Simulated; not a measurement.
# Al5Co3Ru2: further runs on a relaxed guess, part 2 of 4

This session takes a relaxed cell of Al5Co3Ru2 and sets out to compute bands, density of states and charges, tighten the relaxation, compute its phonons and repeat the electronic structure at other levels of theory.

DFT PBE, scalar-relativistic, plane waves, PAW.

## (5) Relaxing to 0.001 eV/Å, on the response runs' mesh and smearing

Input file input.yaml:

```yaml
crystal:
  lattice:
    - [2.9235084429, 0.0, 0.0]
    - [0.0, 2.9235084429, 0.0]
    - [0.0, 0.0, 14.5707945441]
  atoms:
    - { symbol: Al, position: [0.0, 0.0, 0.5975487091] }
    - { symbol: Al, position: [0.0, 0.0, 0.8054788404] }
    - { symbol: Al, position: [0.0, 0.0, 0.0] }
    - { symbol: Al, position: [0.0, 0.0, 0.1945211596] }
    - { symbol: Al, position: [0.0, 0.0, 0.4024512909] }
    - { symbol: Co, position: [0.5, 0.5, 0.9044555946] }
    - { symbol: Co, position: [0.5, 0.5, 0.0955444054] }
    - { symbol: Co, position: [0.5, 0.5, 0.5] }
    - { symbol: Ru, position: [0.5, 0.5, 0.7018957919] }
    - { symbol: Ru, position: [0.5, 0.5, 0.2981042081] }
basis:
  ecutwfc: 420
kpoints:
  mp_grid: { grid: [12, 12, 4] }
hamiltonian:
  xc: pbe
scf:
  occupations: { method: fermi_dirac, width: 0.15 }
output:
  forces: true
  stress: true
  eigenvalues: true
relax:
  adjacent_minimum: "off"
  f_tol: 0.001
  max_steps: 60
  cell: { stress_tol: 0.01 }
```

Command:

```bash
dft run input.yaml --threads 4 --pin off --max-ram 8192MiB --backend cpu --events-out ev --progress --plain --runs-dir out
```

Output:

```text
Warning: RAYON_NUM_THREADS=4 ignored (pool sized by the plan → 4); use --threads N
band count auto-derived: 60 (N_el = 98.0; filled up to band 49; 59 by the electrons, moments and atoms)
Engine: dft, x86_64-unknown-linux-gnu
Pseudopotentials: kind: paw
Pseudopotential: Al, paw, valence charge 3, recommended cutoff 420 eV (normal), Al.paw
Pseudopotential: Co, paw, valence charge 17, recommended cutoff 420 eV (normal), Co.paw
Pseudopotential: Ru, paw, valence charge 16, recommended cutoff 420 eV (normal), Ru.paw
Functional definition: PBE
  parameter kappa = 0.804
  parameter beta = 0.06672455060314922
  exchange = pbe_x(kappa = kappa, mu = beta*pi^2/3)
  correlation = pbe_c(beta = beta)
Crystal: 10 atoms, lattice volume = 124.535 Å³
Basis set: ecut = 420 eV, 2397 PW (Γ), exchange–correlation on 40×40×200 points (8 copies of the dense FFT grid, shifted against one another)
Bands: 60, of which v1, the nominal top of the filled ones, is band 49 counted from 1 (48 counted from 0)
Symmetry: 16 space group operations
Space group: P4/mmm (ITA 123), of the structure as read, at distance tolerance 5.0e-5 Å
k-points: 84 of 576
Non-local potential: Al, projectors of the file, l = 0: 2, l = 1: 2, l = 2: 1
Non-local potential: Co, projectors of the file, l = 0: 3, l = 1: 2, l = 2: 3, l = 3: 1
Non-local potential: Ru, projectors of the file, l = 0: 3, l = 1: 2, l = 2: 2, l = 3: 1
PAW form: soft (Blöchl's): semilocal exchange-correlation on the pseudo side does not see the compensation charge
PAW one-centre angular grid: Al, 110 points (default); XC on 64 Gauss nodes
PAW one-centre angular grid: Co, 590 points (default); XC on 64 Gauss nodes
PAW one-centre angular grid: Ru, 590 points (default); XC on 64 Gauss nodes
Initial density: superposition of atomic densities (neutral atoms: chi_scale 0, normalization atom), corrected by the library's trained network
Initial wavefunctions: pseudopotential atomic-orbital guess
Functional: x = pbe(κ = 0.804, μ = 0.2195149727645171), c = pbe(β = 0.06672455060314922)
SCF iter   1: F=—  HF=-29829.589687 eV  |F-HF|=—  |Δ(HF+E_count)|=         —  Δρ=8.57e-3  dr2=9.17e-2  ethr=1.77e-3  ⟨swp⟩=7.7  Hψ=20138  notcnv=0  defer=19
preconditioner: auto → Kerker (q_TF=auto, 2.621 Å⁻¹)  [metal: Δε(μ)=0.009 eV  Ē_g=5.938 eV  σ=0.150 eV  W_gap=0.01  n_scr=40 (ndim 8)  ℏωp=25.3 eV  f_vac=0.000  D(μ)=5.13/eV (n_scr^D=40)]
SCF iter   2: F=—  HF=-29829.585424 eV  |F-HF|=—  |Δ(HF+E_count)|=   4.26e-3  Δρ=3.98e-3  dr2=2.44e-2  ethr=9.36e-5  ⟨swp⟩=1.1  Hψ=5803  notcnv=0  defer=16
SCF iter   3: F=—  HF=-29829.584028 eV  |F-HF|=—  |Δ(HF+E_count)|=   1.40e-3  Δρ=7.41e-4  dr2=8.33e-4  ethr=2.49e-5  ⟨swp⟩=1.0  Hψ=5010  notcnv=0  defer=16
SCF iter   4: F=—  HF=-29829.584033 eV  |F-HF|=—  |Δ(HF+E_count)|=   4.56e-6  Δρ=1.68e-4  dr2=2.80e-4  ethr=8.50e-7  ⟨swp⟩=2.3  Hψ=7100  notcnv=0  defer=16
SCF iter   5: F=—  HF=-29829.584020 eV  |F-HF|=—  |Δ(HF+E_count)|=   1.24e-5  Δρ=1.36e-4  dr2=4.95e-5  ethr=2.85e-7  ⟨swp⟩=1.0  Hψ=5006  notcnv=0  defer=16
SCF iter   6: F=—  HF=-29829.584019 eV  |F-HF|=—  |Δ(HF+E_count)|=   1.22e-6  Δρ=3.02e-5  dr2=9.96e-6  ethr=5.05e-8  ⟨swp⟩=1.2  Hψ=5377  notcnv=0  defer=16
SCF iter   7: F=—  HF=-29829.584019 eV  |F-HF|=—  |Δ(HF+E_count)|=   2.82e-7  Δρ=3.11e-5  dr2=1.09e-6  ethr=1.02e-8  ⟨swp⟩=1.1  Hψ=5020  notcnv=0  defer=16
SCF iter   8: F=—  HF=-29829.584019 eV  |F-HF|=—  |Δ(HF+E_count)|=   5.50e-8  Δρ=7.85e-6  dr2=1.22e-7  ethr=1.11e-9  ⟨swp⟩=1.9  Hψ=6368  notcnv=0  defer=16
SCF iter   9: F=-29829.584019 eV  HF=-29829.584019 eV  |F-HF|=1.87e-8  |Δ(HF+E_count)|=   8.51e-9  Δρ=4.05e-6  dr2=2.05e-8  ethr=1.02e-10  ⟨swp⟩=6.1  Hψ=15961  notcnv=0
SCF 1 converged in 9 iterations: F = -29829.584019 eV  dr2 = 2.05e-8
relax step   1: F+E_penalty+E_count = -29829.58401874 eV  Δ(F+E_penalty+E_count) = +0.000e0 eV  max|allowed force component| = 6.392e-2 eV/Å  Δτ_max = 0.0000 Å  P = +0.420 GPa  Ω = 124.535 Å³  (9 SCF iters, dr2 threshold 1.00e-7 eV, accepted)
Crystal: 10 atoms, lattice volume = 124.789 Å³
Basis set: ecut = 420 eV, 2405 PW (Γ), exchange–correlation on 40×40×200 points (8 copies of the dense FFT grid, shifted against one another)
Initial density: handed on by an earlier stage of this run
Initial wavefunctions: those handed on with the density
iter 1 solved again at ethr=6.25e-7 eV; its pass at ethr=3.10e-3 eV (dr2=6.13e-4 eV) is discarded
SCF iter   1: F=—  HF=-29829.585601 eV  |F-HF|=—  |Δ(HF+E_count)|=         —  Δρ=8.39e-4  dr2=7.22e-4  ethr=6.25e-7  ⟨swp⟩=2.3  Hψ=21483  notcnv=0
preconditioner: auto → Kerker (q_TF=auto, 2.621 Å⁻¹)  [metal: Δε(μ)=0.011 eV  Ē_g=5.931 eV  σ=0.150 eV  W_gap=0.02  n_scr=40 (ndim 8)  ℏωp=25.3 eV  f_vac=0.000  D(μ)=5.34/eV (n_scr^D=48)]
SCF iter   2: F=—  HF=-29829.585479 eV  |F-HF|=—  |Δ(HF+E_count)|=   1.22e-4  Δρ=3.53e-4  dr2=2.03e-4  ethr=6.25e-7  ⟨swp⟩=1.0  Hψ=5040  notcnv=0
SCF iter   3: F=—  HF=-29829.585458 eV  |F-HF|=—  |Δ(HF+E_count)|=   2.04e-5  Δρ=1.00e-4  dr2=2.46e-5  ethr=2.07e-7  ⟨swp⟩=1.0  Hψ=5040  notcnv=0
SCF iter   4: F=—  HF=-29829.585456 eV  |F-HF|=—  |Δ(HF+E_count)|=   2.76e-6  Δρ=4.62e-5  dr2=2.12e-6  ethr=2.51e-8  ⟨swp⟩=1.1  Hψ=5047  notcnv=0
iter 5 did not close the SCF: its close was put off for the readings that it lacked (scf_convergence_deferred on its scf_iter line)
SCF iter   5: F=-29829.585455 eV  HF=-29829.585455 eV  |F-HF|=7.04e-7  |Δ(HF+E_count)|=   3.87e-7  Δρ=2.66e-5  dr2=7.26e-7  ethr=2.16e-9  ⟨swp⟩=2.0  Hψ=7611  notcnv=0
SCF iter   6: F=-29829.585455 eV  HF=-29829.585455 eV  |F-HF|=2.82e-8  |Δ(HF+E_count)|=   8.31e-8  Δρ=5.61e-6  dr2=3.94e-8  ethr=7.41e-10  ⟨swp⟩=2.5  Hψ=16726  notcnv=0
SCF 2 converged in 6 iterations: F = -29829.585455 eV  dr2 = 3.94e-8
relax step   2: F+E_penalty+E_count = -29829.58545510 eV  Δ(F+E_penalty+E_count) = -1.436e-3 eV  max|allowed force component| = 1.603e-2 eV/Å  Δτ_max = 0.0040 Å  P = +0.014 GPa  Ω = 124.789 Å³  energy of the carried Pulay correction = -1.451e-4 eV  (6 SCF iters, dr2 threshold 1.00e-6 eV, accepted)
Crystal: 10 atoms, lattice volume = 124.793 Å³
iter 1 solved again at ethr=9.46e-8 eV; its pass at ethr=3.10e-3 eV (dr2=9.27e-5 eV) is discarded
SCF iter   1: F=—  HF=-29829.585562 eV  |F-HF|=—  |Δ(HF+E_count)|=         —  Δρ=2.14e-4  dr2=9.53e-5  ethr=9.46e-8  ⟨swp⟩=2.3  Hψ=20496  notcnv=0
preconditioner: auto → Kerker (q_TF=auto, 2.621 Å⁻¹)  [metal: Δε(μ)=0.018 eV  Ē_g=5.936 eV  σ=0.150 eV  W_gap=0.03  n_scr=40 (ndim 8)  ℏωp=25.3 eV  f_vac=0.000  D(μ)=5.33/eV (n_scr^D=48)]
SCF iter   2: F=—  HF=-29829.585522 eV  |F-HF|=—  |Δ(HF+E_count)|=   3.97e-5  Δρ=9.73e-5  dr2=2.99e-5  ethr=9.46e-8  ⟨swp⟩=1.0  Hψ=5040  notcnv=0
SCF iter   3: F=—  HF=-29829.585500 eV  |F-HF|=—  |Δ(HF+E_count)|=   2.19e-5  Δρ=2.86e-5  dr2=2.88e-6  ethr=3.05e-8  ⟨swp⟩=1.0  Hψ=5040  notcnv=0
SCF iter   4: F=—  HF=-29829.585500 eV  |F-HF|=—  |Δ(HF+E_count)|=   1.92e-7  Δρ=1.26e-5  dr2=1.55e-7  ethr=2.94e-9  ⟨swp⟩=1.0  Hψ=5042  notcnv=0
SCF iter   5: F=—  HF=-29829.585500 eV  |F-HF|=—  |Δ(HF+E_count)|=   2.58e-8  Δρ=7.09e-6  dr2=5.60e-8  ethr=1.58e-10  ⟨swp⟩=2.0  Hψ=9008  notcnv=0
SCF iter   6: F=-29829.585500 eV  HF=-29829.585500 eV  |F-HF|=8.72e-9  |Δ(HF+E_count)|=   4.87e-9  Δρ=1.74e-6  dr2=9.64e-9  ethr=3.40e-11  ⟨swp⟩=3.8  Hψ=14039  notcnv=0
SCF 3 converged in 6 iterations: F = -29829.585500 eV  dr2 = 9.64e-9
relax step   3: F+E_penalty+E_count = -29829.58549997 eV  Δ(F+E_penalty+E_count) = -4.487e-5 eV  max|allowed force component| = 4.778e-3 eV/Å  Δτ_max = 0.0006 Å  P = +0.009 GPa  Ω = 124.793 Å³  energy of the carried Pulay correction = -1.478e-4 eV  (6 SCF iters, dr2 threshold 3.33e-8 eV, accepted)
Crystal: 10 atoms, lattice volume = 124.799 Å³
iter 1 solved again at ethr=2.25e-8 eV; its pass at ethr=3.10e-3 eV (dr2=2.20e-5 eV) is discarded
SCF iter   1: F=—  HF=-29829.585555 eV  |F-HF|=—  |Δ(HF+E_count)|=         —  Δρ=9.46e-5  dr2=2.19e-5  ethr=2.25e-8  ⟨swp⟩=1.0  Hψ=16221  notcnv=0
SCF iter   2: F=—  HF=-29829.585514 eV  |F-HF|=—  |Δ(HF+E_count)|=   4.16e-5  Δρ=4.42e-5  dr2=7.50e-6  ethr=2.23e-8  ⟨swp⟩=1.0  Hψ=5040  notcnv=0
SCF iter   3: F=—  HF=-29829.585500 eV  |F-HF|=—  |Δ(HF+E_count)|=   1.32e-5  Δρ=1.43e-5  dr2=6.22e-7  ethr=7.65e-9  ⟨swp⟩=1.0  Hψ=5040  notcnv=0
SCF iter   4: F=—  HF=-29829.585500 eV  |F-HF|=—  |Δ(HF+E_count)|=   4.20e-8  Δρ=3.25e-6  dr2=2.82e-8  ethr=6.35e-10  ⟨swp⟩=1.1  Hψ=5151  notcnv=0
SCF iter   5: F=—  HF=-29829.585500 eV  |F-HF|=—  |Δ(HF+E_count)|=   3.69e-9  Δρ=1.23e-6  dr2=3.61e-9  ethr=2.88e-11  ⟨swp⟩=2.0  Hψ=6777  notcnv=0
SCF iter   6: F=—  HF=-29829.585500 eV  |F-HF|=—  |Δ(HF+E_count)|=  3.97e-10  Δρ=1.00e-6  dr2=2.99e-9  ethr=1.46e-12  ⟨swp⟩=4.0  Hψ=16652  notcnv=0
SCF iter   7: F=-29829.585500 eV  HF=-29829.585500 eV  |F-HF|=2.26e-10  |Δ(HF+E_count)|=  6.91e-11  Δρ=1.45e-7  dr2=2.61e-10  ethr=1.46e-12  ⟨swp⟩=2.0  Hψ=14496  notcnv=0
SCF 4 converged in 7 iterations: F = -29829.585500 eV  dr2 = 2.61e-10
relax step   4: F+E_penalty+E_count = -29829.58550031 eV  Δ(F+E_penalty+E_count) = -3.434e-7 eV  max|allowed force component| = 1.218e-3 eV/Å  Δτ_max = 0.0003 Å  P = +0.002 GPa  Ω = 124.799 Å³  energy of the carried Pulay correction = -1.509e-4 eV  (7 SCF iters, dr2 threshold 1.43e-9 eV, accepted)
Crystal: 10 atoms, lattice volume = 124.800 Å³
iter 1 solved again at ethr=1.34e-9 eV; its pass at ethr=3.10e-3 eV (dr2=1.32e-6 eV) is discarded
SCF iter   1: F=—  HF=-29829.585552 eV  |F-HF|=—  |Δ(HF+E_count)|=         —  Δρ=2.42e-5  dr2=1.27e-6  ethr=1.34e-9  ⟨swp⟩=2.2  Hψ=19939  notcnv=0
SCF iter   2: F=—  HF=-29829.585500 eV  |F-HF|=—  |Δ(HF+E_count)|=   5.15e-5  Δρ=1.17e-5  dr2=4.39e-7  ethr=1.30e-9  ⟨swp⟩=2.0  Hψ=7164  notcnv=0
SCF iter   3: F=—  HF=-29829.585500 eV  |F-HF|=—  |Δ(HF+E_count)|=   3.83e-8  Δρ=5.37e-6  dr2=6.99e-8  ethr=4.48e-10  ⟨swp⟩=1.7  Hψ=5194  notcnv=0
SCF iter   4: F=—  HF=-29829.585500 eV  |F-HF|=—  |Δ(HF+E_count)|=   7.62e-9  Δρ=1.43e-6  dr2=6.60e-9  ethr=7.14e-11  ⟨swp⟩=1.4  Hψ=5251  notcnv=0
SCF iter   5: F=—  HF=-29829.585500 eV  |F-HF|=—  |Δ(HF+E_count)|=  6.11e-10  Δρ=1.05e-6  dr2=1.63e-9  ethr=6.73e-12  ⟨swp⟩=1.8  Hψ=6246  notcnv=0
SCF iter   6: F=—  HF=-29829.585500 eV  |F-HF|=—  |Δ(HF+E_count)|=  1.46e-10  Δρ=2.34e-7  dr2=2.50e-10  ethr=1.66e-12  ⟨swp⟩=1.6  Hψ=5916  notcnv=0
SCF iter   7: F=-29829.585500 eV  HF=-29829.585500 eV  |F-HF|=4.73e-11  |Δ(HF+E_count)|=    0.00e0  Δρ=9.72e-8  dr2=5.85e-11  ethr=1.00e-12  ⟨swp⟩=3.9  Hψ=14569  notcnv=0
SCF 5 converged in 7 iterations: F = -29829.585500 eV  dr2 = 5.85e-11
relax step   5: F+E_penalty+E_count = -29829.58549999 eV  Δ(F+E_penalty+E_count) = +3.293e-7 eV  max|allowed force component| = 2.192e-5 eV/Å  Δτ_max = 0.0001 Å  P = -0.000 GPa  Ω = 124.800 Å³  energy of the carried Pulay correction = -1.515e-4 eV  (7 SCF iters, dr2 threshold 9.26e-11 eV, accepted)
Initial wavefunctions: pseudopotential atomic-orbital guess (no wavefunctions were taken with the density)
iter 1 solved again at ethr=2.45e-6 eV; its pass at ethr=3.10e-3 eV (dr2=2.40e-3 eV) is discarded
SCF iter   1: F=—  HF=-29829.585685 eV  |F-HF|=—  |Δ(HF+E_count)|=         —  Δρ=7.88e-5  dr2=2.46e-7  ethr=2.45e-6  ⟨swp⟩=2.6  Hψ=29526  notcnv=0
eigensolver tolerance schedule: the retry pair's looser diagonalisation over-reported the residual by 9771.52 of it (diagonalisation noise at an unbounded share of the residual, at the tolerance the schedule requests for it); recorded, not acted on — ethr = c·dr2/N_el stays at c = 1.0e-1
SCF iter   2: F=—  HF=-29829.585647 eV  |F-HF|=—  |Δ(HF+E_count)|=   3.73e-5  Δρ=4.01e-5  dr2=5.13e-8  ethr=2.51e-10  ⟨swp⟩=3.0  Hψ=12822  notcnv=0
SCF iter   3: F=—  HF=-29829.585651 eV  |F-HF|=—  |Δ(HF+E_count)|=   3.35e-6  Δρ=7.34e-6  dr2=2.19e-9  ethr=5.24e-11  ⟨swp⟩=1.0  Hψ=5040  notcnv=0
SCF iter   4: F=—  HF=-29829.585651 eV  |F-HF|=—  |Δ(HF+E_count)|=   1.15e-7  Δρ=6.39e-7  dr2=1.99e-10  ethr=2.24e-12  ⟨swp⟩=1.9  Hψ=7906  notcnv=0
SCF iter   5: F=—  HF=-29829.585651 eV  |F-HF|=—  |Δ(HF+E_count)|=  1.24e-10  Δρ=1.28e-7  dr2=1.65e-11  ethr=1.00e-12  ⟨swp⟩=1.0  Hψ=5040  notcnv=0
SCF iter   6: F=—  HF=-29829.585651 eV  |F-HF|=—  |Δ(HF+E_count)|=  2.55e-11  Δρ=4.32e-8  dr2=4.07e-12  ethr=1.00e-12  ⟨swp⟩=6.7  Hψ=22011  notcnv=0
SCF iter   7: F=-29829.585651 eV  HF=-29829.585651 eV  |F-HF|=2.55e-11  |Δ(HF+E_count)|=  7.28e-12  Δρ=2.56e-8  dr2=8.38e-13  ethr=1.00e-12  ⟨swp⟩=4.4  Hψ=17244  notcnv=0
SCF 6 converged in 7 iterations: F = -29829.585651 eV  dr2 = 8.38e-13
relax step   6: F+E_penalty+E_count = -29829.58565086 eV  Δ(F+E_penalty+E_count) = -1.509e-4 eV  max|allowed force component| = 2.377e-5 eV/Å  Δτ_max = 0.0000 Å  P = +0.001 GPa  Ω = 124.800 Å³  stress off target by 2.33e-3 GPa  SCF on the basis re-selected at this cell (its energy is not comparable with the rows above)  (7 SCF iters)
basis re-selected at this cell: Δ(F+E_penalty+E_count) = -1.509e-4 eV, ΔP = +0.001 GPa vs the last step (what re-selecting the basis moved, of the pressure what is left beyond the Pulay correction that the steps carried, after the strain that the cell walked since its last selection, with what the two solves' SCF thresholds leave and, on support functions, any second-order correction that the steps lacked; it is no measure of the basis error at this ecutwfc). This SCF's stress stands 2.33e-3 GPa from its target on what of the cell is left free (relax.cell.stress_tol is 1.00e-2 GPa) and its largest allowed force component is 2.38e-5 eV/Å (relax.f_tol is 1.00e-3 eV/Å): within both
SCF converged after 7 iterations
Free energy (F): -29829.585651 eV
Harris-Foulkes:  -29829.585651 eV  (|F-HF|=2.55e-11)
Internal energy: -29829.170095 eV  (E = F + TS)
E sigma→0 (E₀):  -29829.377873 eV
Entropy (-TS):   -0.415556 eV (-41.556 meV/atom)
Fermi energy:    14.869982 eV
--- Per-component energies (eV) ---
  E_band       = -1102.756081
  E_kinetic    = 2533.578528
  E_local      = -14838.614456  (includes V_loc(G=0)·N_el)
  E_nonlocal   = 2109.628664
  E_hartree    = 6144.029051
  E_xc         = -1065.544104
  E_vxc        = -1250.363199  (∫ρ·V_xc dr)
  E_paw        = -13813.937686  (= ΣΔE_a)
  E_vpaw       = -1945.043632  (= ΣTr[D̂ρ^β])
  E_aug_tail   = -0.000119  (compensation charges beyond the density's cutoff)
  E_ewald      = -10898.309973
  E_smearing   = -0.415556  (= −TS)
  E_closure    = 0.000000  (closes the sum)
  Σ components = -29829.585651   (vs F -29829.585651, Δ=0.00e0)
--- Forces (eV/Å), atoms counted from 1 ---
  atom   1  Al     0.00000000     0.00000000     0.00001041
  atom   2  Al     0.00000000     0.00000000    -0.00002369
  atom   3  Al    -0.00000000     0.00000000     0.00000000
  atom   4  Al     0.00000000     0.00000000     0.00002369
  atom   5  Al     0.00000000     0.00000000    -0.00001041
  atom   6  Co     0.00000000     0.00000000    -0.00002377
  atom   7  Co     0.00000000     0.00000000     0.00002377
  atom   8  Co     0.00000000    -0.00000000     0.00000000
  atom   9  Ru     0.00000000     0.00000000     0.00000215
  atom  10  Ru     0.00000000     0.00000000    -0.00000215
  max |Σ_I F_I| component: 3.39e-21 eV/Å
--- Stress (GPa, compression-positive) ---
        0.002330       0.000000       0.000000
        0.000000       0.002330       0.000000
        0.000000       0.000000      -0.000257
  P = ⅓ Tr σ = 0.0015 GPa (0.015 kbar)
--- Band table (eV; the first three rows and the last of 84) ---
  k-point 0: bands = ["-79.6285", "-79.6264", "-79.5850", "-56.9799", "-56.9799", "-42.9388", "-42.9388", "-42.9365", "-42.9365", "-42.9268", "-42.8988", "-42.8932", "-42.8932", "-42.8740", "-27.0543", "-27.0541", "-26.9172", "-26.9172", "-26.9172", "-26.9172", "4.4856", "5.1374", "5.4474", "7.3901", "7.4226", "10.0306", "10.1510", "11.3646", "11.4065", "11.4829", "11.8757", "12.2375", "12.3878", "12.6453", "12.7295", "13.4205", "13.4205", "13.4561", "13.4561", "13.9809", "13.9809", "14.1336", "14.1336", "14.1915", "14.2650", "14.2768", "14.5528", "14.5528", "15.2579", "15.2617", "15.7735", "16.0468", "17.5088", "18.6660", "20.6540", "20.6540", "21.0093", "21.6696", "21.6696", "22.0100"]
  k-point 1: bands = ["-79.6285", "-79.6264", "-79.5850", "-56.9799", "-56.9799", "-42.9389", "-42.9389", "-42.9365", "-42.9365", "-42.9268", "-42.8988", "-42.8932", "-42.8932", "-42.8740", "-27.0543", "-27.0541", "-26.9172", "-26.9172", "-26.9172", "-26.9172", "4.5234", "4.9480", "5.7259", "6.7915", "8.0736", "9.4585", "10.5795", "11.3667", "11.4041", "11.4600", "11.8965", "12.2111", "12.3918", "12.6338", "12.7373", "13.3689", "13.3689", "13.5478", "13.5478", "13.8598", "13.8598", "14.1915", "14.2483", "14.2483", "14.2648", "14.2769", "14.5188", "14.5188", "15.2579", "15.2618", "15.7705", "16.1142", "17.2072", "19.1145", "20.7081", "20.7222", "20.7222", "21.3580", "21.3580", "22.4126"]
  k-point 2: bands = ["-79.6285", "-79.6264", "-79.5850", "-56.9799", "-56.9799", "-42.9389", "-42.9389", "-42.9365", "-42.9365", "-42.9268", "-42.8988", "-42.8932", "-42.8932", "-42.8740", "-27.0543", "-27.0541", "-26.9172", "-26.9172", "-26.9172", "-26.9172", "4.5852", "4.8046", "6.0887", "6.3463", "8.7239", "8.8156", "10.7788", "11.3691", "11.4014", "11.4305", "11.9228", "12.1787", "12.3960", "12.6234", "12.7437", "13.3466", "13.3466", "13.6625", "13.6625", "13.7235", "13.7235", "14.1915", "14.2646", "14.2771", "14.3546", "14.3546", "14.4561", "14.4561", "15.2578", "15.2619", "15.7682", "16.2062", "16.9544", "19.7133", "20.1895", "20.8429", "20.8429", "21.1164", "21.1164", "22.7437"]
  k-point 83: bands = ["-79.6246", "-79.6224", "-79.5811", "-56.9393", "-56.9393", "-42.9663", "-42.9663", "-42.9637", "-42.9637", "-42.9212", "-42.9204", "-42.9204", "-42.8939", "-42.8687", "-27.1412", "-27.1412", "-27.1412", "-27.1412", "-27.0001", "-26.9999", "9.0728", "9.1533", "10.2291", "10.6206", "10.6206", "10.6565", "10.7196", "10.7196", "11.0280", "11.5453", "11.5453", "12.1627", "12.2046", "12.2926", "12.2926", "12.4962", "12.4962", "13.7711", "13.8610", "14.1314", "14.1314", "14.2509", "14.2509", "14.7552", "14.7814", "14.8151", "15.2589", "16.0849", "16.0849", "16.5684", "16.5684", "16.6087", "16.6090", "17.1714", "17.5707", "17.9558", "17.9629", "18.0135", "18.1571", "18.1571"]
--- Relaxed structure (5 steps of the walk, 5 accepted, 1 SCFs on fresh bases) ---
  F+E_penalty+E_count = -29829.58565086 eV   max|allowed force component| = 2.377e-5 eV/Å   (the final SCF, on the basis selected at the relaxed cell)
  cell:  # Å, volume = 124.7996 Å³
    - [2.9299447888609045, -5.659490743892231e-35, 0.0]
    - [-4.602465235305355e-35, 2.9299447888609045, 0.0]
    - [0.0, 0.0, 14.537654021379744]
  atoms:
    - { symbol: Al, position: [-4.792834683214556e-37, 1.0261169556680803e-36, 0.5975113177255205] }
    - { symbol: Al, position: [1.1933836694446952e-36, -1.9975505626014982e-36, 0.8057560342753249] }
    - { symbol: Al, position: [-2.8917841477918643e-36, 1.1065336449837605e-36, -1.8602317279336686e-22] }
    - { symbol: Al, position: [1.6405004620398759e-37, -4.535501277404369e-37, 0.19424396572467503] }
    - { symbol: Al, position: [-8.778285805699662e-36, 6.111668387991697e-38, 0.4024886822744796] }
    - { symbol: Co, position: [0.5, 0.5, 0.9044762326892474] }
    - { symbol: Co, position: [0.5, 0.5, 0.0955237673107527] }
    - { symbol: Co, position: [0.5, 0.5, 0.5] }
    - { symbol: Ru, position: [0.5, 0.5, 0.7018807638141284] }
    - { symbol: Ru, position: [0.5, 0.5, 0.2981192361858718] }
```

Wall time 2.3 min (4 threads of Intel Xeon at 2.50GHz (Skylake/Cascade Lake), shared host); peak memory 0.85 GiB.

Relaxation path:

| step | energy from step 1 (eV/cell) | largest force component (eV/Å) | pressure (GPa) | volume (Å³) |
| --- | --- | --- | --- | --- |
| 1 | 0.0000 | 0.0639 | 0.42 | 124.54 |
| 2 | -0.0014 | 0.0160 | 0.01 | 124.79 |
| 3 | -0.0015 | 0.0048 | 0.01 | 124.79 |
| 4 | -0.0015 | 0.0012 | 0.00 | 124.80 |
| 5 | -0.0015 | 0.0000 | 0.00 | 124.80 |
| 6 | -0.0016 | 0.0000 | 0.00 | 124.80 |

Step 1 is the start. Step 6 repeats the geometry before it on a plane-wave basis chosen anew for that cell, so its energy need not be comparable with the rows above.

|  | before | after | change |
| --- | --- | --- | --- |
| a (Å) | 2.924 | 2.930 | +0.2 % |
| b (Å) | 2.924 | 2.930 | +0.2 % |
| c (Å) | 14.571 | 14.538 | -0.2 % |
| volume (Å³/atom) | 12.45 | 12.48 | +0.2 % |
| shortest distance (Å) | 2.492 | 2.494 | +0.1 % |
| space group (0.01 Å) | P4/mmm | P4/mmm | same |

The run keeps the 16 symmetry operations of the start, so it could not have lowered the symmetry.

(Continued in part 3 of 4.)
